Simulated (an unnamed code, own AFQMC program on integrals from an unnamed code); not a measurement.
# CH₄Ge (singlet): quantum Monte Carlo beside coupled cluster at distance Ge1–C2 = 1.990 Å, 6-31G

Aim: compute CH₄Ge (singlet) with auxiliary-field quantum Monte Carlo on the same integrals as coupled cluster, and set the energies side by side.

Method: 6-31G, frozen cores; program: unnamed code, Gaussian basis, and an in-house AFQMC program on its integrals; all values are calculated.

Plan: PBE (unrestricted); r2SCAN (unrestricted); PBE0 (unrestricted); B3LYP (unrestricted); wB97M-V (unrestricted); B2PLYP (unrestricted); CCSD(T) on RHF; CCSDT(Q) on RHF; Phaseless AFQMC, CISD trial on RHF; Phaseless AFQMC, single-determinant trial on RHF; Free-projection AFQMC, CISD trial on RHF; Free-projection AFQMC, CID trial on RHF; UHF; CCSD(T) on UHF; CCSDT(Q) on UHF; Phaseless AFQMC, CISD trial on UHF; Phaseless AFQMC, single-determinant trial on UHF; Free-projection AFQMC, CISD trial on UHF.

2 further runs of the same task are left out: 2 that didn't finish.

## (1) What is computed

The geometry derives from a PBE0/def2-TZVP stationary point (not a proven minimum). One bond is set to the value named and the two fragments are kept rigid. No spin-orbit coupling is included. The filled d shell of Ge may be among the frozen orbitals whatever the setting's name suggests; the logs give the count.

6 atoms, charge 0, spin multiplicity 1.

Atoms are counted from 1 here; the program's logs count them from 0.

Bond lengths: Ge1–C2 1.990 Å, Ge1–H3 1.601 Å, C2–H4 1.090 Å, C2–H5 1.096 Å, C2–H6 1.096 Å. Angles: C2–Ge1–H3 93.2°, Ge1–C2–H4 112.7°, Ge1–C2–H5 109.5°, Ge1–C2–H6 109.5°, H4–C2–H5 109.4°, H4–C2–H6 109.4°, H5–C2–H6 106.2°.

## (2) PBE (unrestricted)

in.yaml

```yaml
crystal:
  periodic: [false, false, false]
  atoms:
    - {symbol: Ge, position_ang: [0.000000, -0.028531, 0.348760]}
    - {symbol: C, position_ang: [0.000000, 0.024796, -1.640235]}
    - {symbol: H, position_ang: [0.000000, 1.566562, 0.480764]}
    - {symbol: H, position_ang: [0.000000, -0.968678, -2.088296]}
    - {symbol: H, position_ang: [0.876161, 0.581392, -1.990831]}
    - {symbol: H, position_ang: [-0.876161, 0.581392, -1.990831]}
basis:
  gaussian: {orbitals: 6-31G}
magnetization: {spin_polarized: true, initial_magnetization: 0}
hamiltonian: {xc: {name: PBE}}
output: {orbitals: {seedname: orbitals}}
```

On the command line:

```bash
> dft run in.yaml --threads 1 --pin off --events-out ev --progress --plain --max-ram 1382MiB
```

Standard output:

```text
Functional definition: PBE
  name "PBE"
  cite "Perdew, Burke & Ernzerhof, Phys. Rev. Lett. 77, 3865 (1996) doi:10.1103/PhysRevLett.77.3865"
  parent pbe
  parameter kappa = 0.804
  parameter beta = 0.06672455060314922
  exchange = pbe_x(kappa = kappa, mu = beta*pi^2/3)
  correlation = pbe_c(beta = beta)
505 factors; integrals over basis functions are off by at most 4.7e-4 eV
mean field evaluation 1: about -57592.7006 eV, gradient 3.6e1 eV
mean field evaluation 2: about -57578.0025 eV, gradient 5.6e1 eV
mean field evaluation 4: about -57599.0067 eV, gradient 1.7e0 eV
mean field evaluation 8: about -57599.0241 eV, gradient 1.6e-2 eV
mean field evaluation 16: about -57597.1798 eV, gradient 4.0e0 eV
mean field -57599.02413287 eV, -2116.7250948622 hartree, gradient 6.1e-6 eV, S^2 0.000000; 1 other end points of the search recorded, 0 dependent functions left out
reference -57599.02416039 eV, -2116.7250958736 hartree; 21, 21 occupied and 25, 25 virtual orbitals, 505 factors
Total energy: -57599.02416039 eV, -2116.7250958736 hartree
```

Run time: 1.7 s. Hardware: 1 thread of Intel Xeon Platinum 8259CL at 2.50GHz (Skylake/Cascade Lake), shared host.

From the report: ⟨S²⟩ of the determinant 0.000 (pure singlet: 0.00).

## (3) r2SCAN (unrestricted)

Changes to in.yaml since step 2:

```diff
@@ -12,3 +12,2 @@
 magnetization: {spin_polarized: true, initial_magnetization: 0}
-hamiltonian: {xc: {name: PBE}}
-output: {orbitals: {seedname: orbitals}}
+hamiltonian: {xc: {name: r2SCAN}}
```

Same command.

Standard output:

```text
Functional definition: r2SCAN
  name "r2SCAN"
  cite "Furness, Kaplan, Ning, Perdew & Sun, J. Phys. Chem. Lett. 11, 8208 (2020) doi:10.1021/acs.jpclett.0c02405"
  cite "Furness, Kaplan, Ning, Perdew & Sun, J. Phys. Chem. Lett. 11, 9248 (2020) doi:10.1021/acs.jpclett.0c03077"
  parent r2scan
  parameter k0 = 0.174
  parameter k1 = 0.065
  parameter a1 = 4.9479
  exchange = r2scan_x(k0 = k0, k1 = k1, a1 = a1)
  correlation = r2scan_c
505 factors; integrals over basis functions are off by at most 4.7e-4 eV
mean field evaluation 1: about -57603.0538 eV, gradient 3.2e1 eV
mean field evaluation 2: about -57595.8810 eV, gradient 4.4e1 eV
mean field evaluation 4: about -57607.9575 eV, gradient 1.1e0 eV
mean field evaluation 8: about -57607.9601 eV, gradient 1.7e-2 eV
mean field evaluation 16: about -57607.9601 eV, gradient 1.6e-5 eV
mean field -57607.96010849 eV, -2117.0534859092 hartree, gradient 1.6e-5 eV, S^2 0.000000; 1 other end points of the search recorded, 0 dependent functions left out
reference -57607.96011876 eV, -2117.0534862868 hartree; 21, 21 occupied and 25, 25 virtual orbitals, 505 factors
Total energy: -57607.96011876 eV, -2117.0534862868 hartree
```

Wall time 3.3 s (1 thread of Intel Xeon Platinum 8259CL at 2.50GHz (Skylake/Cascade Lake), shared host).

From the report: ⟨S²⟩ of the determinant 0.000 (pure singlet: 0.00).

## (4) PBE0 (unrestricted)

Changes to in.yaml since step 3:

```diff
@@ -12,2 +12,3 @@
 magnetization: {spin_polarized: true, initial_magnetization: 0}
-hamiltonian: {xc: {name: r2SCAN}}
+hamiltonian: {xc: {name: PBE0}}
+output: {orbitals: {seedname: orbitals}}
```

Launched as before.

Standard output:

```text
Functional definition: PBE0
  name "PBE0"
  cite "Adamo & Barone, J. Chem. Phys. 110, 6158 (1999) doi:10.1063/1.478522"
  cite "Perdew, Burke & Ernzerhof, Phys. Rev. Lett. 77, 3865 (1996) doi:10.1103/PhysRevLett.77.3865"
  parent pbe
  parameter a = 0.25
  parameter kappa = 0.804
  parameter beta = 0.06672455060314922
  exchange = (1 - a)*pbe_x(kappa = kappa, mu = beta*pi^2/3) + a*exact_x
  correlation = pbe_c(beta = beta)
505 factors; integrals over basis functions are off by at most 4.7e-4 eV
mean field evaluation 1: about -57597.0882 eV, gradient 2.8e1 eV
mean field evaluation 2: about -57594.7419 eV, gradient 3.3e1 eV
mean field evaluation 4: about -57600.8208 eV, gradient 4.6e-1 eV
mean field evaluation 8: about -57600.8583 eV, gradient 2.6e-2 eV
mean field evaluation 16: about -57600.8583 eV, gradient 5.0e-5 eV
mean field -57600.85832772 eV, -2116.7925002797 hartree, gradient 9.5e-6 eV, S^2 0.000000; 1 other end points of the search recorded, 0 dependent functions left out
reference -57600.85834803 eV, -2116.7925010259 hartree; 21, 21 occupied and 25, 25 virtual orbitals, 505 factors
Total energy: -57600.85834803 eV, -2116.7925010259 hartree
```

It took 2.3 s on 1 thread of Intel Xeon Platinum 8259CL at 2.50GHz (Skylake/Cascade Lake), shared host.

From the report: ⟨S²⟩ of the determinant 0.000 (pure singlet: 0.00).

## (5) B3LYP (unrestricted)

Changes to in.yaml since step 4:

```diff
@@ -12,3 +12,2 @@
 magnetization: {spin_polarized: true, initial_magnetization: 0}
-hamiltonian: {xc: {name: PBE0}}
-output: {orbitals: {seedname: orbitals}}
+hamiltonian: {xc: {name: B3LYP}}
```

Launched as before.

Standard output, cut to the lines that bear on the results:

```text
Functional definition: B3LYP
  name "B3LYP"
  cite "Stephens, Devlin, Chabalowski & Frisch, J. Phys. Chem. 98, 11623 (1994) doi:10.1021/j100096a001"
  cite "Becke, Phys. Rev. A 38, 3098 (1988) doi:10.1103/PhysRevA.38.3098"
  cite "Lee, Yang & Parr, Phys. Rev. B 37, 785 (1988) doi:10.1103/PhysRevB.37.785"
  cite "Vosko, Wilk & Nusair, Can. J. Phys. 58, 1200 (1980) doi:10.1139/p80-159"
[...]
505 factors; integrals over basis functions are off by at most 4.7e-4 eV
[...]
mean field -57610.84623955 eV, -2117.1595492695 hartree, gradient 1.4e-5 eV, S^2 0.000000; 1 other end points of the search recorded, 0 dependent functions left out
reference -57610.84642409 eV, -2117.1595560511 hartree; 21, 21 occupied and 25, 25 virtual orbitals, 505 factors
Total energy: -57610.84642409 eV, -2117.1595560511 hartree
```

Run time: 2.1 s. Hardware: 1 thread of Intel Xeon Platinum 8259CL at 2.50GHz (Skylake/Cascade Lake), shared host.

From the report: ⟨S²⟩ of the determinant 0.000 (pure singlet: 0.00).

## (6) wB97M-V (unrestricted)

Changes to in.yaml since step 5:

```diff
@@ -12,2 +12,3 @@
 magnetization: {spin_polarized: true, initial_magnetization: 0}
-hamiltonian: {xc: {name: B3LYP}}
+hamiltonian: {xc: {name: wB97M-V}}
+output: {orbitals: {seedname: orbitals}}
```

The command is unchanged.

Standard output, cut to the lines that bear on the results:

```text
Functional definition: wB97M-V
  name "wB97M-V"
  cite "Mardirossian & Head-Gordon, J. Chem. Phys. 144, 214110 (2016) doi:10.1063/1.4952647"
  cite "Becke, J. Chem. Phys. 107, 8554 (1997) doi:10.1063/1.475007"
  cite "Vydrov & Van Voorhis, J. Chem. Phys. 133, 244103 (2010) doi:10.1063/1.3521275"
  # Of w^i u^j: cxij and so on, Table III.
[...]
  gx(w, u) = 1 - cx + cx01*u + cx10*w
  gss(w, u) = css00 + css04*u^4 + css10*w + css20*w^2 + css43*w^4*u^3
  gos(w, u) = cos00 + cos10*w + (cos20 + cos21*u)*w^2 + (cos60 + cos61*u)*w^6
[...]
      + integral(e_c_pw_mod_opposite_spin*gos(b97_w_opposite, b97_u_opposite)) + vv10(b, c)
505 factors; integrals over basis functions are off by at most 4.7e-4 eV
154 factors; integrals over basis functions are off by at most 1.6e-5 eV
[...]
mean field -57605.41585286 eV, -2116.9599862392 hartree, gradient 2.1e-5 eV, S^2 0.000000; 1 other end points of the search recorded, 0 dependent functions left out
reference -57605.41588738 eV, -2116.9599875079 hartree; 21, 21 occupied and 25, 25 virtual orbitals, 505 factors
Total energy: -57605.41588738 eV, -2116.9599875079 hartree
```

Wall time 9 s (1 thread of Intel Xeon Platinum 8259CL at 2.50GHz (Skylake/Cascade Lake), shared host).

From the report: ⟨S²⟩ of the determinant 0.000 (pure singlet: 0.00).

## (7) B2PLYP (unrestricted)

Changes to in.yaml since step 6:

```diff
@@ -12,3 +12,3 @@
 magnetization: {spin_polarized: true, initial_magnetization: 0}
-hamiltonian: {xc: {name: wB97M-V}}
-output: {orbitals: {seedname: orbitals}}
+hamiltonian: {xc: {name: B2PLYP}}
+correlation: {electrons: outside_noble_gas}
```

Launched as before.

Standard output, cut to the lines that bear on the results:

```text
Functional definition: B2PLYP
  name "B2PLYP"
  cite "Grimme, J. Chem. Phys. 124, 034108 (2006) doi:10.1063/1.2148954"
  cite "Becke, Phys. Rev. A 38, 3098 (1988) doi:10.1103/PhysRevA.38.3098"
  cite "Lee, Yang & Parr, Phys. Rev. B 37, 785 (1988) doi:10.1103/PhysRevB.37.785"
[...]
505 factors; integrals over basis functions are off by at most 4.7e-4 eV
[...]
mean field -57594.59983061 eV, -2116.5625047531 hartree, gradient 7.5e-6 eV, S^2 0.000000; 2 other end points of the search recorded, 0 dependent functions left out
15 core orbitals not correlated: weight in the atoms' cores, before any rotation towards them, 0.996 or more for the frozen orbitals, at most 0.001 for the correlated occupied ones
reference -57594.59994661 eV, -2116.5625090160 hartree; 6, 6 occupied and 25, 25 virtual orbitals, 505 factors
second order -4.73448256 eV of doubles, -0.00000000 eV of singles
Total energy: -57595.87825690 eV, -2116.6094860527 hartree
```

Run time: 2.4 s. Hardware: 1 thread of Intel Xeon Platinum 8259CL at 2.50GHz (Skylake/Cascade Lake), shared host.

From the report: ⟨S²⟩ of the determinant 0.000 (pure singlet: 0.00).

## (8) CCSD(T) on RHF

Changes to in.yaml since step 7:

```diff
@@ -11,4 +11,3 @@
   gaussian: {orbitals: 6-31G}
-magnetization: {spin_polarized: true, initial_magnetization: 0}
-hamiltonian: {xc: {name: B2PLYP}}
-correlation: {electrons: outside_noble_gas}
+magnetization: {spin_polarized: false}
+correlation: {method: ccsd_t, electrons: outside_noble_gas, hamiltonian_folder: ham}
```

Same command.

Standard output, cut to the lines that bear on the results:

```text
Functional definition: HF
  name "HF"
  cite "Fock, Z. Phys. 61, 126 (1930) doi:10.1007/BF01340294"
  parent pbe
[...]
505 factors; integrals over basis functions are off by at most 4.7e-4 eV
[...]
mean field -57556.51465342 eV, -2115.1629003063 hartree, gradient 2.3e-6 eV, S^2 0.000000; 0 other end points of the search recorded, 0 dependent functions left out; unrestricted orbitals would lower it
15 core orbitals not correlated: weight in the atoms' cores, before any rotation towards them, 0.997 or more for the frozen orbitals, at most 0.001 for the correlated occupied ones
reference -57556.51465342 eV, -2115.1629003063 hartree; 6, 6 occupied and 25, 25 virtual orbitals, 505 factors
second order -3.73040563 eV of doubles, -0.00000000 eV of singles
cycle   1  -4.24399357 eV  change   -5.1e-1 eV  update   6.6e-2
[...]
cycle   9  -4.53472536 eV  change    4.1e-6 eV  update   9.0e-6
perturbative correction -0.08571159 eV, -0.0031498429 hartree
Total energy: -57561.13509037 eV, -2115.3326982324 hartree
```

Wall time 0.99 s (1 thread of Intel Xeon Platinum 8259CL at 2.50GHz (Skylake/Cascade Lake), shared host).

From the report: correlation -4.6204 eV; T1 0.010; largest double amplitude 0.09.

This run also writes the integrals to the folder ham.

## (9) CCSDT(Q) on RHF

Changes to in.yaml since step 8:

```diff
@@ -12,2 +12,2 @@
 magnetization: {spin_polarized: false}
-correlation: {method: ccsd_t, electrons: outside_noble_gas, hamiltonian_folder: ham}
+correlation: {method: ccsdt_q, electrons: outside_noble_gas}
```

Same command.

Standard output, cut to the lines that bear on the results:

```text
Functional definition: HF
  name "HF"
  cite "Fock, Z. Phys. 61, 126 (1930) doi:10.1007/BF01340294"
  parent pbe
[...]
874 factors; integrals over basis functions are off by at most 2.7e-7 eV
[...]
mean field -57556.51494687 eV, -2115.1629110905 hartree, gradient 6.5e-6 eV, S^2 0.000000; 0 other end points of the search recorded, 0 dependent functions left out; unrestricted orbitals would lower it
15 core orbitals not correlated: weight in the atoms' cores, before any rotation towards them, 0.997 or more for the frozen orbitals, at most 0.001 for the correlated occupied ones
reference -57556.51494687 eV, -2115.1629110905 hartree; 6, 6 occupied and 25, 25 virtual orbitals, 874 factors
second order -3.73050817 eV of doubles, -0.00000000 eV of singles
cycle   1  -4.24405929 eV  change   -5.1e-1 eV  update   7.1e-2
[...]
cycle  14  -4.63251703 eV  change   -3.7e-7 eV  update   3.2e-7
perturbative correction -0.00565310 eV, -0.0002077474 hartree
Total energy: -57561.15311700 eV, -2115.3333606989 hartree
```

It took 4.8 s on 1 thread of Intel Xeon Platinum 8259CL at 2.50GHz (Skylake/Cascade Lake), shared host.

From the report: correlation -4.6382 eV; T1 0.010; largest double amplitude 0.09.

## (10) Phaseless AFQMC, CISD trial on RHF

It reads the integrals that the CCSD(T) run on this determinant wrote.

On the command line:

```bash
> afqmc ham --method phaseless --trial cisd --walkers 90 --populations 1 --least-time 40 --time-step 0.005 --steps-per-block 50 --equilibration-blocks 28 --max-blocks 300 --target-error 0.00042 --factor-cut 1e-05 --seed 135 --release-times 0.24,0.51,0.99,1.62,2.4 --release-step 0.03 --release-every 4 --taylor-order 6
```

Standard output:

```text
orbitals 31  electrons 6 6  factors 258 of 505
reference energy -2115.16290031 Eh
CCSD correlation -0.16664809 Eh in 10 cycles, weight of the determinant in the CISD state 0.8994
energy of the start -2115.329548 Eh
 block  time / (1/Eh)  mean weight  energy / Eh
     1     0.250  0.9989  -2115.327098
     2     0.500  0.9992  -2115.327578
     3     0.750  1.0007  -2115.328331
     4     1.000  0.9997  -2115.331210
     5     1.250  0.9993  -2115.331993
     6     1.500  1.0014  -2115.330888
     7     1.750  0.9999  -2115.329733
     8     2.000  1.0012  -2115.330708
     9     2.250  1.0004  -2115.332999
    10     2.500  1.0002  -2115.333455
    13     3.250  1.0010  -2115.331524
    17     4.250  1.0019  -2115.331338
    21     5.250  0.9997  -2115.331294
    25     6.250  0.9996  -2115.332514
    29     7.250  0.9998  -2115.332896
    33     8.250  0.9990  -2115.330828
    37     9.250  0.9994  -2115.329101
    41    10.250  1.0002  -2115.331041
    45    11.250  0.9996  -2115.331891
    49    12.250  0.9994  -2115.331795
    53    13.250  1.0002  -2115.332845
    57    14.250  1.0001  -2115.330483
    61    15.250  1.0014  -2115.334569
    65    16.250  1.0000  -2115.332405
    69    17.250  0.9991  -2115.328685
    73    18.250  1.0001  -2115.331155
    77    19.250  0.9983  -2115.333864
    81    20.250  1.0011  -2115.335102
    85    21.250  1.0003  -2115.331473
    89    22.250  1.0007  -2115.329469
    93    23.250  0.9991  -2115.338738
    97    24.250  1.0003  -2115.334097
   101    25.250  1.0002  -2115.333683
   105    26.250  1.0005  -2115.329446
   109    27.250  1.0009  -2115.335187
   113    28.250  1.0027  -2115.333927
   117    29.250  0.9994  -2115.335539
   121    30.250  1.0004  -2115.330552
   125    31.250  1.0005  -2115.336368
   129    32.250  0.9985  -2115.336543
   133    33.250  1.0009  -2115.331862
   137    34.250  0.9999  -2115.333700
   141    35.250  0.9995  -2115.332936
   145    36.250  0.9998  -2115.332804
   149    37.250  0.9996  -2115.335277
   153    38.250  1.0005  -2115.330785
   157    39.250  0.9989  -2115.330553
   161    40.250  1.0001  -2115.335527
   165    41.250  0.9999  -2115.330968
   169    42.250  0.9989  -2115.331755
   173    43.250  1.0004  -2115.333331
   177    44.250  1.0004  -2115.334514
   181    45.250  1.0010  -2115.331809
   185    46.250  1.0011  -2115.329496
blocks merged  error / Eh  count
     1  0.000184  160
     2  0.000216  80
     4  0.000239  40
     8  0.000283  20
    16  0.000326  10
released: time / (1/Eh)  energy / Eh  error  mean overlap
  0.24  -2115.333099  0.000308  1.0029
  0.51  -2115.332853  0.000282  1.0063
  0.99  -2115.332708  0.000195  1.0116
  1.62  -2115.332784  0.000345  1.0190
  2.40  -2115.332649  0.000291  1.0259
energy -2115.332882 +/- 0.000283 Eh
```

Energy -57561.1401 ± 0.0077 eV. Caveats: constraint bias not in the error.

## (11) Phaseless AFQMC, single-determinant trial on RHF

It reads the integrals that the CCSD(T) run on this determinant wrote.

On the command line:

```bash
> afqmc ham --method phaseless --trial hf --walkers 180 --populations 1 --least-time 40 --time-step 0.005 --steps-per-block 20 --equilibration-blocks 112 --max-blocks 600 --target-error 0.00126 --factor-cut 1e-05 --seed 7170 --taylor-order 6
```

Standard output:

```text
orbitals 31  electrons 6 6  factors 258 of 505
reference energy -2115.16290031 Eh
CCSD correlation -0.16664809 Eh in 10 cycles, weight of the determinant in the CISD state 0.8994
energy of the start -2115.162900 Eh
 block  time / (1/Eh)  mean weight  energy / Eh
     1     0.100  1.0007  -2115.196491
     2     0.200  1.0014  -2115.214787
     3     0.300  1.0012  -2115.232855
     4     0.400  1.0019  -2115.247431
     5     0.500  0.9997  -2115.265789
     6     0.600  1.0004  -2115.274348
     7     0.700  1.0009  -2115.274711
     8     0.800  0.9999  -2115.281499
     9     0.900  0.9992  -2115.280662
    10     1.000  1.0012  -2115.287566
    18     1.800  1.0012  -2115.339355
    35     3.500  0.9993  -2115.325192
    52     5.200  0.9998  -2115.353439
    69     6.900  0.9996  -2115.343535
    86     8.600  0.9997  -2115.329362
   103    10.300  1.0009  -2115.308672
   120    12.000  1.0000  -2115.340991
   137    13.700  0.9984  -2115.321414
   154    15.400  0.9996  -2115.326771
   171    17.100  1.0001  -2115.330177
   188    18.800  1.0017  -2115.325929
   205    20.500  0.9993  -2115.332533
   222    22.200  1.0009  -2115.343419
   239    23.900  0.9995  -2115.348446
   256    25.600  1.0002  -2115.345404
   273    27.300  1.0006  -2115.358192
   290    29.000  0.9984  -2115.356961
   307    30.700  0.9993  -2115.332780
   324    32.400  0.9990  -2115.344727
   341    34.100  1.0003  -2115.352152
   358    35.800  0.9998  -2115.325248
   375    37.500  0.9996  -2115.324927
   392    39.200  1.0004  -2115.335088
   409    40.900  0.9989  -2115.309770
   426    42.600  1.0005  -2115.341624
   443    44.300  1.0001  -2115.323033
   460    46.000  1.0003  -2115.342163
   477    47.700  1.0013  -2115.349469
   494    49.400  1.0001  -2115.321292
   511    51.100  1.0005  -2115.338540
   528    52.800  0.9996  -2115.320838
   545    54.500  1.0004  -2115.340644
   562    56.200  1.0000  -2115.340758
   579    57.900  1.0009  -2115.333934
   596    59.600  0.9991  -2115.320356
   613    61.300  1.0014  -2115.325986
   630    63.000  0.9994  -2115.319777
   647    64.700  1.0003  -2115.311904
   664    66.400  0.9996  -2115.346407
   681    68.100  1.0001  -2115.337955
   698    69.800  0.9995  -2115.313280
blocks merged  error / Eh  count
     1  0.000589  600
     2  0.000773  300
     4  0.001004  150
     8  0.001328  75
    16  0.001598  37
    32  0.001930  18
    64  0.002029  9
energy -2115.335016 +/- 0.001930 Eh
```

Hardware: 1 thread of Intel Xeon Platinum 8259CL at 2.50GHz (Skylake/Cascade Lake), shared host.

Energy -57561.1982 ± 0.0525 eV. Caveats: constraint bias not in the error; error above the target.

## (12) Free-projection AFQMC, CISD trial on RHF

It reads the integrals that the CCSD(T) run on this determinant wrote.

On the command line:

```bash
> afqmc ham --method free --trial cisd --walkers 90 --time-step 0.03 --max-blocks 80 --target-error 0.00042 --factor-cut 1e-05 --seed 5093 --times 0,0.21,0.42,0.81,1.2,1.8,2.4,3 --taylor-order 8
```

Standard output:

```text
orbitals 31  electrons 6 6  factors 258 of 505
reference energy -2115.16290031 Eh
CCSD correlation -0.16664809 Eh in 10 cycles, weight of the determinant in the CISD state 0.8994
repeat  energy at the last time / Eh  error
    10  -2115.334074  0.000738
    20  -2115.334148  0.000477
    30  -2115.333740  0.000378
time / (1/Eh)  energy / Eh  error  mean overlap
  0.00  -2115.329458  0.000457  1.1107
  0.21  -2115.331158  0.000322  1.1102
  0.42  -2115.332345  0.000306  1.1061
  0.81  -2115.332681  0.000246  1.1244
  1.20  -2115.332920  0.000240  1.1243
  1.80  -2115.333453  0.000293  1.1281
  2.40  -2115.333836  0.000388  1.1367
  3.00  -2115.333770  0.000368  1.1285
energy -2115.333770 +/- 0.000368 Eh
```

Energy -57561.1643 ± 0.0100 eV. Caveats: remainder of the start not in the error.

(Part 1 of 2 ends here.)
